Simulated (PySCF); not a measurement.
# TlF at other levels of theory

Aim: see what other levels and later steps give for TlF.

Computed with PySCF 2.14.0. Level: each script names its method and basis.

6 further runs of the same task are left out: 4 for a known fault of the program, 2 that didn't finish.

### 1 Where the work starts

TlF: 2 atoms, charge 0, spin multiplicity 1.

Bond lengths: Tl1–F2 1.841 Å.

### 2 Base script

The input, input.py:

```python
from pyscf import gto, scf

mol = gto.M(
    atom='Tl 0 0 0; F 0 0 1.841',
    basis='crenbl',
    ecp={'Tl': 'crenbl', 'F': 'crenbl'},
    charge=0,
    spin=0,
    verbose=4,
)
mf = scf.RHF(mol)
mf.kernel()
mf.dip_moment()
print('orbital energies (hartree):', mf.mo_energy[..., max(0, mol.nelec[1]-3):mol.nelec[0]+3].round(4))
```

On the command line:

```console
> OMP_NUM_THREADS=1 python input.py
```

The program printed (excerpt; [...] marks lines left out):

```text
[lines on the frontier levels of each cycle are left out]
PySCF version 2.14.0

[INPUT] verbose = 4
[INPUT] num. atoms = 2
[INPUT] num. electrons = 20
[INPUT] charge = 0
[INPUT] spin (= nelec alpha-beta = 2S) = 0
[INPUT] symmetry False subgroup None
[INPUT] Mole.unit = angstrom
[INPUT] Symbol           X                Y                Z      unit          X                Y                Z       unit  Magmom
[INPUT]  1 Tl     0.000000000000   0.000000000000   0.000000000000 AA    0.000000000000   0.000000000000   0.000000000000 Bohr   0.0
[INPUT]  2 F      0.000000000000   0.000000000000   1.841000000000 AA    0.000000000000   0.000000000000   3.478985795324 Bohr   0.0

nuclear repulsion = 26.1570484485171
number of shells = 18
number of NR pGTOs = 48
number of NR cGTOs = 48
basis = crenbl
ecp = {'Tl': 'crenbl', 'F': 'crenbl'}

******** <class 'pyscf.scf.hf.RHF'> ********
method = RHF
initial guess = minao
damping factor = 0
level_shift factor = 0
DIIS = <class 'pyscf.scf.diis.CDIIS'>
diis_start_cycle = 1
diis_space = 8
diis_damp = 0
SCF conv_tol = 1e-09
SCF conv_tol_grad = None
SCF max_cycles = 50
direct_scf = True
direct_scf_tol = 1e-13
Set gradient conv threshold to 3.16228e-05
Initial guess from minao.
init E= -64.8964154501965
cycle= 1 E= -73.7630117691795  delta_E= -8.87  |g|= 1.12  |ddm|= 2.35
cycle= 2 E= -73.9281720635032  delta_E= -0.165  |g|= 0.586  |ddm|= 2.26
cycle= 3 E= -73.9773009088905  delta_E= -0.0491  |g|= 0.0861  |ddm|= 0.372
cycle= 4 E= -73.9784652820378  delta_E= -0.00116  |g|= 0.0233  |ddm|= 0.0694
cycle= 5 E= -73.9785875484937  delta_E= -0.000122  |g|= 0.00375  |ddm|= 0.0431
cycle= 6 E= -73.9786004525218  delta_E= -1.29e-05  |g|= 0.000891  |ddm|= 0.0179
cycle= 7 E= -73.9786011270464  delta_E= -6.75e-07  |g|= 0.000289  |ddm|= 0.00243
cycle= 8 E= -73.9786012034693  delta_E= -7.64e-08  |g|= 6.12e-05  |ddm|= 0.000714
cycle= 9 E= -73.9786012058965  delta_E= -2.43e-09  |g|= 6.85e-06  |ddm|= 0.000178
cycle= 10 E= -73.9786012059267  delta_E= -3.02e-11  |g|= 9.81e-07  |ddm|= 1.62e-05
Extra cycle  E= -73.9786012059277  delta_E= -9.95e-13  |g|= 3.7e-07  |ddm|= 3.5e-06
converged SCF energy = -73.9786012059277
Dipole moment(X, Y, Z, Debye): -0.00000,  0.00000, -2.58534
orbital energies (hartree): [-0.5569 -0.5569 -0.3572  0.0355  0.0355  0.1018]
```

Run time: 0.59 s. Hardware: 1 thread of Intel Xeon 6975P-C, shared host; peak memory 0.11 GiB.

In short: E(SCF) = -73.978601 Eh, 10 cycles, μ = 2.59 D.

The bond length is a typed value, not an optimised one.

### 3 UHF

Run 1 changes SCF type: RHF → UHF.

The input, input.py:

```python
from pyscf import gto, scf

mol = gto.M(
    atom='Tl 0 0 0; F 0 0 1.841',
    basis='crenbl',
    ecp={'Tl': 'crenbl', 'F': 'crenbl'},
    charge=0,
    spin=0,
    verbose=4,
)
mf = scf.UHF(mol)
mf.kernel()
mf.dip_moment()
print('orbital energies (hartree):', [e[max(0, n-3):n+3].round(4) for e, n in zip(mf.mo_energy, mol.nelec)])
```

On the command line:

```console
> OMP_NUM_THREADS=1 python input.py
```

The program printed:

```text
[... 20 set-up lines left out, the same as in an earlier log ...]
******** <class 'pyscf.scf.uhf.UHF'> ********
method = UHF
[... 12 set-up lines left out, the same as in an earlier log ...]
number electrons alpha = 10  beta = 10
[... 1 set-up line left out, the same as in an earlier log ...]
init E= -64.9442545670572
[... the frontier-level lines of each cycle are left out ...]
cycle= 1 E= -73.7622220642817  delta_E= -8.82  |g|= 0.789  |ddm|= 1.67
cycle= 2 E= -73.9281584537605  delta_E= -0.166  |g|= 0.415  |ddm|= 1.59
cycle= 3 E= -73.9773165806397  delta_E= -0.0492  |g|= 0.0604  |ddm|= 0.263
cycle= 4 E= -73.9784668670339  delta_E= -0.00115  |g|= 0.0168  |ddm|= 0.0489
cycle= 5 E= -73.9785883320141  delta_E= -0.000121  |g|= 0.0026  |ddm|= 0.0301
cycle= 6 E= -73.978600349043  delta_E= -1.2e-05  |g|= 0.000672  |ddm|= 0.0122
cycle= 7 E= -73.9786010693857  delta_E= -7.2e-07  |g|= 0.000266  |ddm|= 0.00171
cycle= 8 E= -73.9786011888123  delta_E= -1.19e-07  |g|= 9.47e-05  |ddm|= 0.000575
cycle= 9 E= -73.9786012029936  delta_E= -1.42e-08  |g|= 3.55e-05  |ddm|= 0.000213
cycle= 10 E= -73.9786012056559  delta_E= -2.66e-09  |g|= 1.02e-05  |ddm|= 9.62e-05
cycle= 11 E= -73.9786012058921  delta_E= -2.36e-10  |g|= 3.19e-06  |ddm|= 3.36e-05
Extra cycle  E= -73.9786012059113  delta_E= -1.92e-11  |g|= 2.05e-06  |ddm|= 7e-06
converged SCF energy = -73.9786012059113  <S^2> = 1.7018564e-10  2S+1 = 1
Dipole moment(X, Y, Z, Debye):  0.00000, -0.00000, -2.58535
orbital energies (hartree): [array([-0.5569, -0.5569, -0.3572,  0.0355,  0.0355,  0.1018]), array([-0.5569, -0.5569, -0.3572,  0.0355,  0.0355,  0.1018])]
```

Wall time 0.66 s (1 thread of Intel Xeon 6975P-C, shared host).

Outcome: E(SCF) = -73.978601 Eh (no change), 11 cycles, μ = 2.59 D.

### 4 MP2

Run 2 changes step after the SCF: none → mp2.

Edit input.py of step 2 so:

```diff
@@ -1,2 +1,2 @@
-from pyscf import gto, scf
+from pyscf import gto, scf, mp
 
@@ -12,2 +12,3 @@
 mf.kernel()
+mp.MP2(mf).kernel()
 mf.dip_moment()
```

On the command line:

```console
> OMP_NUM_THREADS=1 python input.py
```

The program printed (excerpt; [...] marks lines left out):

```text
[lines on the frontier levels of each cycle are left out]
[... 36 set-up lines left out, the same as in an earlier log ...]
init E= -64.8964154501965
cycle= 1 E= -73.7630117691795  delta_E= -8.87  |g|= 1.12  |ddm|= 2.35
cycle= 2 E= -73.9281720635032  delta_E= -0.165  |g|= 0.586  |ddm|= 2.26
cycle= 3 E= -73.9773009088905  delta_E= -0.0491  |g|= 0.0861  |ddm|= 0.372
cycle= 4 E= -73.9784652820378  delta_E= -0.00116  |g|= 0.0233  |ddm|= 0.0694
cycle= 5 E= -73.9785875484937  delta_E= -0.000122  |g|= 0.00375  |ddm|= 0.0431
cycle= 6 E= -73.9786004525218  delta_E= -1.29e-05  |g|= 0.000891  |ddm|= 0.0179
cycle= 7 E= -73.9786011270464  delta_E= -6.75e-07  |g|= 0.000289  |ddm|= 0.00243
cycle= 8 E= -73.9786012034693  delta_E= -7.64e-08  |g|= 6.12e-05  |ddm|= 0.000714
cycle= 9 E= -73.9786012058965  delta_E= -2.43e-09  |g|= 6.85e-06  |ddm|= 0.000178
cycle= 10 E= -73.9786012059267  delta_E= -3.02e-11  |g|= 9.81e-07  |ddm|= 1.62e-05
Extra cycle  E= -73.9786012059277  delta_E= -9.95e-13  |g|= 3.7e-07  |ddm|= 3.5e-06
converged SCF energy = -73.9786012059277

******** <class 'pyscf.mp.mp2.RMP2'> ********
nocc = 10, nmo = 48
E(RMP2) = -74.3164480238476  E_corr = -0.337846817919955
E(SCS-RMP2) = -74.3049202741693  E_corr = -0.326319068241632
E_corr(same-spin) = -0.0912658999180544
E_corr(oppo-spin) = -0.2465809180019
Dipole moment(X, Y, Z, Debye): -0.00000,  0.00000, -2.58534
orbital energies (hartree): [-0.5569 -0.5569 -0.3572  0.0355  0.0355  0.1018]
```

Run time: 0.93 s. Hardware: 1 thread of Intel Xeon 6975P-C, shared host.

Result: E(SCF) = -73.978601 Eh (no change), 10 cycles, E(MP2) − E(SCF) = -0.33785 Eh, μ = 2.59 D (of the SCF density).

### 5 Stability test

Run 3 changes step after the SCF: none → stability.

Edit input.py of step 2 so:

```diff
@@ -12,2 +12,3 @@
 mf.kernel()
+mf.stability(internal=True, external=True)
 mf.dip_moment()
```

On the command line:

```console
> OMP_NUM_THREADS=1 python input.py
```

The program printed (excerpt; [...] marks lines left out):

```text
[lines on the frontier levels of each cycle are left out]
[... 36 set-up lines left out, the same as in an earlier log ...]
init E= -64.8964154501965
cycle= 1 E= -73.7630117691795  delta_E= -8.87  |g|= 1.12  |ddm|= 2.35
cycle= 2 E= -73.9281720635032  delta_E= -0.165  |g|= 0.586  |ddm|= 2.26
cycle= 3 E= -73.9773009088905  delta_E= -0.0491  |g|= 0.0861  |ddm|= 0.372
cycle= 4 E= -73.9784652820378  delta_E= -0.00116  |g|= 0.0233  |ddm|= 0.0694
cycle= 5 E= -73.9785875484937  delta_E= -0.000122  |g|= 0.00375  |ddm|= 0.0431
cycle= 6 E= -73.9786004525218  delta_E= -1.29e-05  |g|= 0.000891  |ddm|= 0.0179
cycle= 7 E= -73.9786011270464  delta_E= -6.75e-07  |g|= 0.000289  |ddm|= 0.00243
cycle= 8 E= -73.9786012034693  delta_E= -7.64e-08  |g|= 6.12e-05  |ddm|= 0.000714
cycle= 9 E= -73.9786012058965  delta_E= -2.43e-09  |g|= 6.85e-06  |ddm|= 0.000178
cycle= 10 E= -73.9786012059267  delta_E= -3.02e-11  |g|= 9.81e-07  |ddm|= 1.62e-05
Extra cycle  E= -73.9786012059277  delta_E= -9.95e-13  |g|= 3.7e-07  |ddm|= 3.5e-06
converged SCF energy = -73.9786012059277
rhf_internal: lowest eigs of H = [0.85946232 0.85946861 1.12458747]
<class 'pyscf.scf.hf.RHF'> wavefunction is stable in the internal stability analysis
rhf_real2complex: lowest eigs of H = [0.1738948  0.17389503 0.25907044]
<class 'pyscf.scf.hf.RHF'> wavefunction is stable in the real -> complex stability analysis
rhf_external: lowest eigs of H = [0.0689031  0.06890388 0.16938521]
<class 'pyscf.scf.hf.RHF'> wavefunction is stable in the RHF/RKS -> UHF/UKS stability analysis
Dipole moment(X, Y, Z, Debye): -0.00000,  0.00000, -2.58534
orbital energies (hartree): [-0.5569 -0.5569 -0.3572  0.0355  0.0355  0.1018]
```

Run time: 0.85 s. Hardware: 1 thread of Intel Xeon 6975P-C, shared host.

This run: E(SCF) = -73.978601 Eh (no change), 10 cycles, μ = 2.59 D, internal stable; real -> complex stable; RHF/RKS -> UHF/UKS stable.

### 6 Population analysis

Run 4 changes step after the SCF: none → analyze.

Edit input.py of step 2 so:

```diff
@@ -12,2 +12,3 @@
 mf.kernel()
+mf.mulliken_pop()
 mf.dip_moment()
```

On the command line:

```console
> OMP_NUM_THREADS=1 python input.py
```

The program printed:

```text
[... 36 set-up lines left out, the same as in an earlier log ...]
init E= -64.8964154501965
  HOMO = -0.709647771056374  LUMO = -0.287936088549328  gap/eV = 11.47536
cycle= 1 E= -73.7630117691795  delta_E= -8.87  |g|= 1.12  |ddm|= 2.35
  HOMO = -0.261676079245392  LUMO = 0.0561105170904271  gap/eV = 8.64741
cycle= 2 E= -73.9281720635032  delta_E= -0.165  |g|= 0.586  |ddm|= 2.26
  HOMO = -0.352370466357071  LUMO = 0.0387471642368927  gap/eV = 10.64285
cycle= 3 E= -73.9773009088905  delta_E= -0.0491  |g|= 0.0861  |ddm|= 0.372
  HOMO = -0.35610886150933  LUMO = 0.0360388720461307  gap/eV = 10.67088
cycle= 4 E= -73.9784652820378  delta_E= -0.00116  |g|= 0.0233  |ddm|= 0.0694
  HOMO = -0.357270404418902  LUMO = 0.0358158645890058  gap/eV = 10.69642
cycle= 5 E= -73.9785875484937  delta_E= -0.000122  |g|= 0.00375  |ddm|= 0.0431
  HOMO = -0.357312597267859  LUMO = 0.0355198781062751  gap/eV = 10.68952
cycle= 6 E= -73.9786004525218  delta_E= -1.29e-05  |g|= 0.000891  |ddm|= 0.0179
  HOMO = -0.357233425247662  LUMO = 0.035515807518431  gap/eV = 10.68725
cycle= 7 E= -73.9786011270464  delta_E= -6.75e-07  |g|= 0.000289  |ddm|= 0.00243
  HOMO = -0.357174415436177  LUMO = 0.035528184042136  gap/eV = 10.68598
cycle= 8 E= -73.9786012034693  delta_E= -7.64e-08  |g|= 6.12e-05  |ddm|= 0.000714
  HOMO = -0.357170562788784  LUMO = 0.0355286475144092  gap/eV = 10.68589
cycle= 9 E= -73.9786012058965  delta_E= -2.43e-09  |g|= 6.85e-06  |ddm|= 0.000178
  HOMO = -0.357169276167176  LUMO = 0.0355290248526709  gap/eV = 10.68587
cycle= 10 E= -73.9786012059267  delta_E= -3.02e-11  |g|= 9.81e-07  |ddm|= 1.62e-05
  HOMO = -0.35716932063417  LUMO = 0.035528972963552  gap/eV = 10.68586
Extra cycle  E= -73.9786012059277  delta_E= -9.95e-13  |g|= 3.7e-07  |ddm|= 3.5e-06
converged SCF energy = -73.9786012059277
 ** Mulliken pop  **
pop of  0 Tl 6s          -0.53448
pop of  0 Tl 7s           1.25176
pop of  0 Tl 8s           1.21493
pop of  0 Tl 6px         -0.00122
pop of  0 Tl 6py         -0.00122
pop of  0 Tl 6pz         -0.01668
pop of  0 Tl 7px          0.03553
pop of  0 Tl 7py          0.03553
pop of  0 Tl 7pz          0.27752
pop of  0 Tl 8px          0.01281
pop of  0 Tl 8py          0.01281
pop of  0 Tl 8pz          0.02706
pop of  0 Tl 5dxy         0.94388
pop of  0 Tl 5dyz         0.95711
pop of  0 Tl 5dz^2        0.96160
pop of  0 Tl 5dxz         0.95711
pop of  0 Tl 5dx2-y2      0.94388
pop of  0 Tl 6dxy         0.86308
pop of  0 Tl 6dyz         0.86084
pop of  0 Tl 6dz^2        0.85929
pop of  0 Tl 6dxz         0.86084
pop of  0 Tl 6dx2-y2      0.86308
pop of  0 Tl 7dxy         0.18927
pop of  0 Tl 7dyz         0.19264
pop of  0 Tl 7dz^2        0.17288
pop of  0 Tl 7dxz         0.19264
pop of  0 Tl 7dx2-y2      0.18927
pop of  0 Tl 8dxy         0.00377
pop of  0 Tl 8dyz         0.01644
pop of  0 Tl 8dz^2        0.00784
pop of  0 Tl 8dxz         0.01644
pop of  0 Tl 8dx2-y2      0.00377
pop of  1 F 2s           -0.05764
pop of  1 F 3s            0.96767
pop of  1 F 4s            0.54532
pop of  1 F 5s            0.52054
pop of  1 F 2px           0.03494
pop of  1 F 2py           0.03494
pop of  1 F 2pz           0.03382
pop of  1 F 3px           0.35698
pop of  1 F 3py           0.35698
pop of  1 F 3pz           0.34261
pop of  1 F 4px           0.86670
pop of  1 F 4py           0.86670
pop of  1 F 4pz           0.86009
pop of  1 F 5px           0.66725
pop of  1 F 5py           0.66725
pop of  1 F 5pz           0.56589
 ** Mulliken atomic charges  **
charge of    0Tl =      0.62999
charge of    1F =     -0.62999
Dipole moment(X, Y, Z, Debye): -0.00000,  0.00000, -2.58534
orbital energies (hartree): [-0.5569 -0.5569 -0.3572  0.0355  0.0355  0.1018]
```

It took 0.62 s on 1 thread of Intel Xeon 6975P-C, shared host.

Result: E(SCF) = -73.978601 Eh (no change), 10 cycles, μ = 2.59 D.

### 7 Pw6b95 (RKS)

Run 5 changes functional: none (Hartree–Fock) → pw6b95; SCF type: RHF → RKS; step after the SCF: none → analyze.

Edit input.py of step 2 so:

```diff
@@ -1,2 +1,2 @@
-from pyscf import gto, scf
+from pyscf import gto, dft
 
@@ -10,4 +10,5 @@
 )
-mf = scf.RHF(mol)
+mf = dft.RKS(mol, xc='pw6b95')
 mf.kernel()
+mf.mulliken_pop()
 mf.dip_moment()
```

On the command line:

```console
> OMP_NUM_THREADS=1 python input.py
```

The program printed:

```text
[... 20 set-up lines left out, the same as in an earlier log ...]
******** <class 'pyscf.dft.rks.RKS'> ********
method = RKS
[... 12 set-up lines left out, the same as in an earlier log ...]
XC library pyscf.dft.libxc version 7.0.0
    S. Lehtola, C. Steigemann, M. J.T. Oliveira, and M. A.L. Marques.,  SoftwareX 7, 1–5 (2018)
XC functionals = pw6b95
    Y. Zhao and D. G. Truhlar.,  J. Phys. Chem. A 109, 5656 (2005)
radial grids:
    Treutler-Ahlrichs [JCP 102, 346 (1995); DOI:10.1063/1.469408] (M4) radial grids
[... 1 set-up line left out, the same as in an earlier log ...]
becke partition: Becke, JCP 88, 2547 (1988); DOI:10.1063/1.454033
pruning grids: <function nwchem_prune>
grids dens level: 3
symmetrized grids: False
atomic radii adjust function: <function treutler_atomic_radii_adjust>
small_rho_cutoff = 0
[... 2 set-up lines left out, the same as in an earlier log ...]
tot grids = 37192
init E= -66.9790040232937
  HOMO = -0.708307354416996  LUMO = -0.369969154169371  gap/eV = 9.20665
cycle= 1 E= -75.4318284102462  delta_E= -8.45  |g|= 1.52  |ddm|= 2.48
  HOMO = -0.0822283148396269  LUMO = 0.011608245341361  gap/eV = 2.55342
cycle= 2 E= -75.0013755498679  delta_E= 0.43  |g|= 2.15  |ddm|= 4.24
  HOMO = -0.262152045539866  LUMO = -0.0284454978542955  gap/eV = 6.35948
cycle= 3 E= -75.7645505171048  delta_E= -0.763  |g|= 0.686  |ddm|= 1.52
  HOMO = -0.267718300626913  LUMO = -0.0377506181844912  gap/eV = 6.25774
cycle= 4 E= -75.8426062606516  delta_E= -0.0781  |g|= 0.0431  |ddm|= 0.496
  HOMO = -0.263368276805909  LUMO = -0.0362784672872372  gap/eV = 6.17943
cycle= 5 E= -75.842947249452  delta_E= -0.000341  |g|= 0.0251  |ddm|= 0.123
  HOMO = -0.263704746020596  LUMO = -0.0360459568618725  gap/eV = 6.19491
cycle= 6 E= -75.8430698887843  delta_E= -0.000123  |g|= 0.00544  |ddm|= 0.0211
  HOMO = -0.264273678568699  LUMO = -0.0361437625056641  gap/eV = 6.20773
cycle= 7 E= -75.8430748575696  delta_E= -4.97e-06  |g|= 0.000168  |ddm|= 0.00339
  HOMO = -0.264321889771137  LUMO = -0.0361804140688562  gap/eV = 6.20805
cycle= 8 E= -75.8430748710294  delta_E= -1.35e-08  |g|= 4.42e-05  |ddm|= 0.000341
  HOMO = -0.264315033138725  LUMO = -0.0361779742917723  gap/eV = 6.20793
cycle= 9 E= -75.8430748714389  delta_E= -4.09e-10  |g|= 7.14e-06  |ddm|= 6.54e-05
  HOMO = -0.264313906890715  LUMO = -0.0361780298887377  gap/eV = 6.20789
Extra cycle  E= -75.8430748714244  delta_E= 1.45e-11  |g|= 1.24e-05  |ddm|= 1.4e-05
converged SCF energy = -75.8430748714244
 ** Mulliken pop  **
pop of  0 Tl 6s          -0.54795
pop of  0 Tl 7s           1.28419
pop of  0 Tl 8s           1.23019
pop of  0 Tl 6px         -0.00199
pop of  0 Tl 6py         -0.00199
pop of  0 Tl 6pz         -0.01700
pop of  0 Tl 7px          0.05266
pop of  0 Tl 7py          0.05266
pop of  0 Tl 7pz          0.25018
pop of  0 Tl 8px          0.02427
pop of  0 Tl 8py          0.02427
pop of  0 Tl 8pz          0.02337
pop of  0 Tl 5dxy         0.97260
pop of  0 Tl 5dyz         0.98455
pop of  0 Tl 5dz^2        0.99557
pop of  0 Tl 5dxz         0.98455
pop of  0 Tl 5dx2-y2      0.97260
pop of  0 Tl 6dxy         0.85607
pop of  0 Tl 6dyz         0.85344
pop of  0 Tl 6dz^2        0.85398
pop of  0 Tl 6dxz         0.85344
pop of  0 Tl 6dx2-y2      0.85607
pop of  0 Tl 7dxy         0.16804
pop of  0 Tl 7dyz         0.17437
pop of  0 Tl 7dz^2        0.15734
pop of  0 Tl 7dxz         0.17437
pop of  0 Tl 7dx2-y2      0.16804
pop of  0 Tl 8dxy         0.00329
pop of  0 Tl 8dyz         0.02501
pop of  0 Tl 8dz^2        0.01174
pop of  0 Tl 8dxz         0.02501
pop of  0 Tl 8dx2-y2      0.00329
pop of  1 F 2s           -0.05733
pop of  1 F 3s            0.96754
pop of  1 F 4s            0.51396
pop of  1 F 5s            0.54736
pop of  1 F 2px           0.03641
pop of  1 F 2py           0.03641
pop of  1 F 2pz           0.03629
pop of  1 F 3px           0.36831
pop of  1 F 3py           0.36831
pop of  1 F 3pz           0.36405
pop of  1 F 4px           0.83591
pop of  1 F 4py           0.83591
pop of  1 F 4pz           0.84651
pop of  1 F 5px           0.64706
pop of  1 F 5py           0.64706
pop of  1 F 5pz           0.54001
 ** Mulliken atomic charges  **
charge of    0Tl =      0.53378
charge of    1F =     -0.53378
Dipole moment(X, Y, Z, Debye):  0.00000, -0.00000, -2.79236
orbital energies (hartree): [-0.3671 -0.3671 -0.2643 -0.0362 -0.0362  0.0241]
```

Run time: 1.8 s. Hardware: 1 thread of Intel Xeon 6975P-C, shared host; peak memory 0.19 GiB.

Outcome: E(SCF) = -75.843075 Eh, 9 cycles, μ = 2.79 D.

### 8 TDHF

Run 6 changes step after the SCF: none → tddft; number of roots: none → 8.

Edit input.py of step 2 so:

```diff
@@ -1,2 +1,2 @@
-from pyscf import gto, scf
+from pyscf import gto, scf, tdscf
 
@@ -12,2 +12,6 @@
 mf.kernel()
+td = tdscf.TDHF(mf)
+td.nstates = 8
+td.kernel()
+td.analyze(verbose=3)
 mf.dip_moment()
```

On the command line:

```console
> OMP_NUM_THREADS=1 python input.py
```

The program printed (excerpt; [...] marks lines left out):

```text
[lines on the frontier levels of each cycle are left out]
[... 36 set-up lines left out, the same as in an earlier log ...]
init E= -64.8964154501965
cycle= 1 E= -73.7630117691795  delta_E= -8.87  |g|= 1.12  |ddm|= 2.35
cycle= 2 E= -73.9281720635032  delta_E= -0.165  |g|= 0.586  |ddm|= 2.26
cycle= 3 E= -73.9773009088905  delta_E= -0.0491  |g|= 0.0861  |ddm|= 0.372
cycle= 4 E= -73.9784652820378  delta_E= -0.00116  |g|= 0.0233  |ddm|= 0.0694
cycle= 5 E= -73.9785875484937  delta_E= -0.000122  |g|= 0.00375  |ddm|= 0.0431
cycle= 6 E= -73.9786004525218  delta_E= -1.29e-05  |g|= 0.000891  |ddm|= 0.0179
cycle= 7 E= -73.9786011270464  delta_E= -6.75e-07  |g|= 0.000289  |ddm|= 0.00243
cycle= 8 E= -73.9786012034693  delta_E= -7.64e-08  |g|= 6.12e-05  |ddm|= 0.000714
cycle= 9 E= -73.9786012058965  delta_E= -2.43e-09  |g|= 6.85e-06  |ddm|= 0.000178
cycle= 10 E= -73.9786012059267  delta_E= -3.02e-11  |g|= 9.81e-07  |ddm|= 1.62e-05
Extra cycle  E= -73.9786012059277  delta_E= -9.95e-13  |g|= 3.7e-07  |ddm|= 3.5e-06
converged SCF energy = -73.9786012059277

******** <class 'pyscf.tdscf.rhf.TDHF'> for <class 'pyscf.scf.hf.RHF'> ********
nstates = 8 singlet
deg_eia_thresh = 1.000e-03
wfnsym = None
conv_tol = 1e-05
eigh lindep = 1e-12
eigh level_shift = 0
eigh max_cycle = 100

Excitation energies (eV)
[ 5.3409223   5.3409223   7.44365483 10.01779054 10.03975753 10.03975753
 10.28067443 10.28067443]

** Singlet excitation energies and oscillator strengths **
Excited State   1:      5.34092 eV    232.14 nm  f=0.2625
Excited State   2:      5.34092 eV    232.14 nm  f=0.2625
Excited State   3:      7.44365 eV    166.56 nm  f=0.4786
Excited State   4:     10.01779 eV    123.76 nm  f=0.0000
Excited State   5:     10.03976 eV    123.49 nm  f=0.0000
Excited State   6:     10.03976 eV    123.49 nm  f=0.0000
Excited State   7:     10.28067 eV    120.60 nm  f=0.0000
Excited State   8:     10.28067 eV    120.60 nm  f=0.0000
Dipole moment(X, Y, Z, Debye): -0.00000,  0.00000, -2.58534
orbital energies (hartree): [-0.5569 -0.5569 -0.3572  0.0355  0.0355  0.1018]
```

Wall time 2.3 s (1 thread of Intel Xeon 6975P-C, shared host).

Outcome: E(SCF) = -73.978601 Eh (no change), 10 cycles, μ = 2.59 D, excitations 5.34, 5.34, 7.44, 10.02, 10.04 eV.

The absorption lines that the run found.

```tsv
excitation energy (eV)	relative intensity
5.34	100
7.44	91
```

### 9 Comparison

```
                run  E(SCF) (hartree)  from base (eV)  cycles  gap (eV)  SCF dipole (D)              after the SCF
               base        -73.978601               0      10     10.69            2.59                        n/a
                UHF        -73.978601          0.0000      11     10.69            2.59                        n/a
                MP2        -73.978601          0.0000      10     10.69            2.59  MP2 correlation -9.193 eV
     stability test        -73.978601          0.0000      10     10.69            2.59                     stable
population analysis        -73.978601          0.0000      10     10.69            2.59                        n/a
       pw6b95 (RKS)        -75.843075  not comparable       9      6.21            2.79                        n/a
               TDHF        -73.978601          0.0000      10     10.69            2.59  lowest root found 5.34 eV
```

Wall time on 1 thread of Intel Xeon 6975P-C, shared host, start-up included: base 0.59 s; UHF 0.66 s; MP2 0.93 s; stability test 0.85 s; population analysis 0.62 s; pw6b95 (RKS) 1.8 s; TDHF 2.3 s.

**Reading.** No change of the SCF energy comes from UHF. Total energies of different functionals can't be compared with each other; differences within one functional can.
